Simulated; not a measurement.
**Molecular dynamics of Cs4Rb8Mo4F23**

input.yaml

```yaml
accuracy: low
crystal:
  lattice:
    - [9.928462, 0.0, 0.0]
    - [0.0, 9.928462, 0.0]
    - [0.0, 0.0, 9.928462]
  atoms:
    - { symbol: Cs, position: [0.51109328, 0.45840122, 0.52640046] }
    - { symbol: Rb, position: [0.24874953, 0.33205513, 0.27324481] }
    - { symbol: Rb, position: [0.79626476, 0.7896105, 0.77975042] }
    - { symbol: Mo, position: [0.01047288, 0.02066215, 0.03050965] }
    - { symbol: F, position: [0.50339897, 0.40370019, 0.17197337] }
    - { symbol: F, position: [0.79700191, 0.48384067, 0.51437384] }
    - { symbol: F, position: [0.47639269, 0.55446217, 0.80658688] }
    - { symbol: F, position: [0.47314368, 0.16684921, 0.44199748] }
    - { symbol: F, position: [0.54562334, 0.79853698, 0.61851422] }
    - { symbol: F, position: [0.20139448, 0.49323859, 0.49462631] }
    - { symbol: Cs, position: [0.00671211, 0.00092785, 0.4950652] }
    - { symbol: Rb, position: [0.77510228, 0.79710837, 0.24590188] }
    - { symbol: Rb, position: [0.2081894, 0.24367118, 0.73090879] }
    - { symbol: Mo, position: [0.49249237, 0.49709839, -0.00536883] }
    - { symbol: F, position: [0.14267755, 0.0173022, 0.16835688] }
    - { symbol: F, position: [0.30840672, -0.07965659, 0.5328011] }
    - { symbol: F, position: [-0.00805313, 0.01327581, 0.83636216] }
    - { symbol: F, position: [-0.03155829, 0.66894033, 0.40257542] }
    - { symbol: F, position: [0.00694673, 0.30072356, 0.57559628] }
    - { symbol: F, position: [0.69729093, 0.03730779, 0.43367658] }
    - { symbol: Cs, position: [0.00209268, 0.51515049, 0.00354916] }
    - { symbol: Rb, position: [0.70679243, 0.21776089, 0.75024867] }
    - { symbol: Rb, position: [0.27959136, 0.75701129, 0.21407677] }
    - { symbol: Mo, position: [0.49330903, -0.02011652, 0.51161054] }
    - { symbol: F, position: [0.04276963, 0.543632, 0.69789957] }
    - { symbol: F, position: [0.27818773, 0.53607615, -0.02547452] }
    - { symbol: F, position: [-0.00504613, 0.41291661, 0.3132395] }
    - { symbol: F, position: [-0.02101056, 0.22140396, 0.02702601] }
    - { symbol: F, position: [0.03259605, 0.8230938, 0.04939121] }
    - { symbol: F, position: [0.70253248, 0.50462376, -0.00451511] }
    - { symbol: Cs, position: [0.47501107, 0.03168426, 0.02756937] }
    - { symbol: Rb, position: [0.29171345, 0.74230808, 0.74653634] }
    - { symbol: Rb, position: [0.76624013, 0.31488305, 0.22212909] }
    - { symbol: Mo, position: [-0.00148996, 0.49549403, 0.50533478] }
    - { symbol: F, position: [0.48159269, 0.08037263, 0.69739271] }
    - { symbol: F, position: [0.7976461, 0.04124654, -0.02152922] }
    - { symbol: F, position: [0.50075728, -0.11398644, 0.33414737] }
    - { symbol: F, position: [0.50829434, 0.67928491, 0.07277485] }
    - { symbol: F, position: [0.47337721, 0.30262787, -0.07563153] }
basis:
  ecutwfc: 420.0
kpoints:
  mp_grid: { grid: [1, 1, 1] }
hamiltonian:
  xc: pbesol
scf:
  occupations: { method: fermi_dirac, width: 0.05 }
  lower_state_search: "off"
md:
  timestep: 2
  n_steps: 270
  ensemble: nvt_nose_hoover
  temperature: 800.0
  initial_velocities: maxwell_boltzmann
  seed: 755960
  nose_hoover: { tau: 100.0, chain_length: 1 }
```

Run as:

```bash
$ dft run input.yaml --threads 4 --pin off --max-ram 10240MiB --backend cpu --events-out ev --progress --plain --runs-dir out
```

It goes on from the last frame of an earlier run, with new velocities.

Output, in part (step lines):

```
md step     0: t =     0.00 fs  T =   800.0 K  F+E_penalty+E_count = -86102.75215809 eV  E_kin = 3.929504 eV  conserved = -86098.82265413 eV  (40 SCF iters)
md step     1: t =     2.00 fs  T =   811.3 K  F+E_penalty+E_count = -86102.80808001 eV  E_kin = 3.984819 eV  conserved = -86098.82325566 eV  (31 SCF iters)
md step     2: t =     4.00 fs  T =   818.7 K  F+E_penalty+E_count = -86102.84506387 eV  E_kin = 4.021270 eV  conserved = -86098.82373966 eV  (32 SCF iters)
md step     3: t =     6.00 fs  T =   820.7 K  F+E_penalty+E_count = -86102.85538703 eV  E_kin = 4.031165 eV  conserved = -86098.82404577 eV  (31 SCF iters)
md step     4: t =     8.00 fs  T =   816.3 K  F+E_penalty+E_count = -86102.83408216 eV  E_kin = 4.009557 eV  conserved = -86098.82414766 eV  (32 SCF iters)
md step     5: t =    10.00 fs  T =   805.1 K  F+E_penalty+E_count = -86102.77935263 eV  E_kin = 3.954659 eV  conserved = -86098.82405568 eV  (15 SCF iters)
md step     6: t =    12.00 fs  T =   787.4 K  F+E_penalty+E_count = -86102.69253222 eV  E_kin = 3.867820 eV  conserved = -86098.82380020 eV  (10 SCF iters)
md step     7: t =    14.00 fs  T =   764.1 K  F+E_penalty+E_count = -86102.57766895 eV  E_kin = 3.753124 eV  conserved = -86098.82341741 eV  (12 SCF iters)
[... lines left out ...]
```

The steps, from the saved trajectory:

| time (fs) | T (K) | potential energy less start (eV) | conserved less start (meV/atom) |
| --- | --- | --- | --- |
| 0.0 | 800 | 0.000 | 0.00 |
| 18.0 | 706 | 0.462 | 0.01 |
| 36.0 | 595 | 1.031 | 0.06 |
| 54.0 | 719 | 0.493 | -0.02 |
| 72.0 | 746 | 0.463 | 0.00 |
| 90.0 | 838 | 0.143 | -0.01 |
| 108.0 | 764 | 0.638 | 0.04 |
| 126.0 | 830 | 0.439 | -0.03 |
| 144.0 | 836 | 0.540 | -0.03 |
| 162.0 | 690 | 1.382 | 0.08 |
| 180.0 | 777 | 1.082 | 0.03 |
| 198.0 | 913 | 0.584 | 0.06 |
| 216.0 | 987 | 0.366 | 0.06 |
| 234.0 | 884 | 0.938 | 0.03 |
| 252.0 | 744 | 1.662 | 0.04 |
| 270.0 | 768 | 1.593 | 0.07 |
| 288.0 | 891 | 1.040 | 0.02 |
| 306.0 | 745 | 1.792 | 0.06 |
| 324.0 | 828 | 1.415 | -0.02 |
| 342.0 | 827 | 1.464 | 0.09 |
| 360.0 | 896 | 1.145 | 0.03 |
| 378.0 | 892 | 1.161 | 0.08 |
| 396.0 | 1026 | 0.445 | -0.04 |
| 414.0 | 729 | 1.804 | 0.14 |
| 432.0 | 918 | 0.769 | -0.06 |
| 450.0 | 729 | 1.578 | 0.03 |
| 468.0 | 819 | 1.033 | -0.05 |
| 486.0 | 728 | 1.387 | 0.05 |
| 504.0 | 711 | 1.392 | 0.01 |
| 522.0 | 679 | 1.504 | -0.03 |
| 540.0 | 671 | 1.533 | -0.05 |

All steps were run. The conserved energy stayed within 0.14 meV per atom of its start (net change -0.049 meV per atom), so the integration is sound. A run of 0.54 ps of so small a system gives no equilibrium averages. Limits of this set-up: coarse k mesh, odd electron count without spin, low accuracy level.

Mean squared displacements from the first frame to the last, about the centre of mass: Cs 0.84 Å², Rb 1.40 Å², Mo 0.43 Å², F 1.69 Å².

Last frame:

```xyz
39
Lattice="9.9285 0.0000 0.0000 0.0000 9.9285 0.0000 0.0000 0.0000 9.9285" Properties=species:S:1:pos:R:3
Cs 4.666 5.362 5.277
Rb 2.796 2.600 2.127
Rb 7.417 7.159 7.586
Mo 0.041 -0.025 0.069
F 4.747 4.889 1.808
F 8.264 4.763 5.690
F 5.729 4.582 7.854
F 5.331 2.026 4.681
F 6.259 7.936 4.827
F 2.158 5.578 6.338
Cs 0.652 0.762 5.012
Rb 6.981 7.553 1.771
Rb 3.089 2.709 7.851
Mo 5.114 4.707 -0.127
F 1.134 0.836 1.887
F 4.077 -0.719 5.145
F -0.368 0.074 8.056
F -0.110 7.123 5.682
F 0.857 3.153 5.953
F 7.641 0.444 4.053
Cs -0.114 4.248 0.427
Rb 7.536 2.699 6.801
Rb 1.393 7.184 2.366
Mo 5.715 0.020 4.740
F -0.267 5.220 7.745
F 3.059 4.571 -0.085
F 1.033 4.748 4.024
F 1.679 1.009 -0.737
F -0.531 9.057 1.636
F 7.165 4.349 0.134
Cs 4.787 0.202 -0.559
Rb 1.303 7.808 7.702
Rb 6.707 3.199 2.721
Mo 0.273 5.114 5.769
F 6.066 -0.137 6.728
F 7.874 -1.047 -0.292
F 4.536 0.048 2.942
F 4.615 6.519 -0.859
F 4.802 2.758 0.252
```

Run time: 24 min on 4 threads of Arm Neoverse V2, with other jobs on the host, peak memory 1.1 GiB.
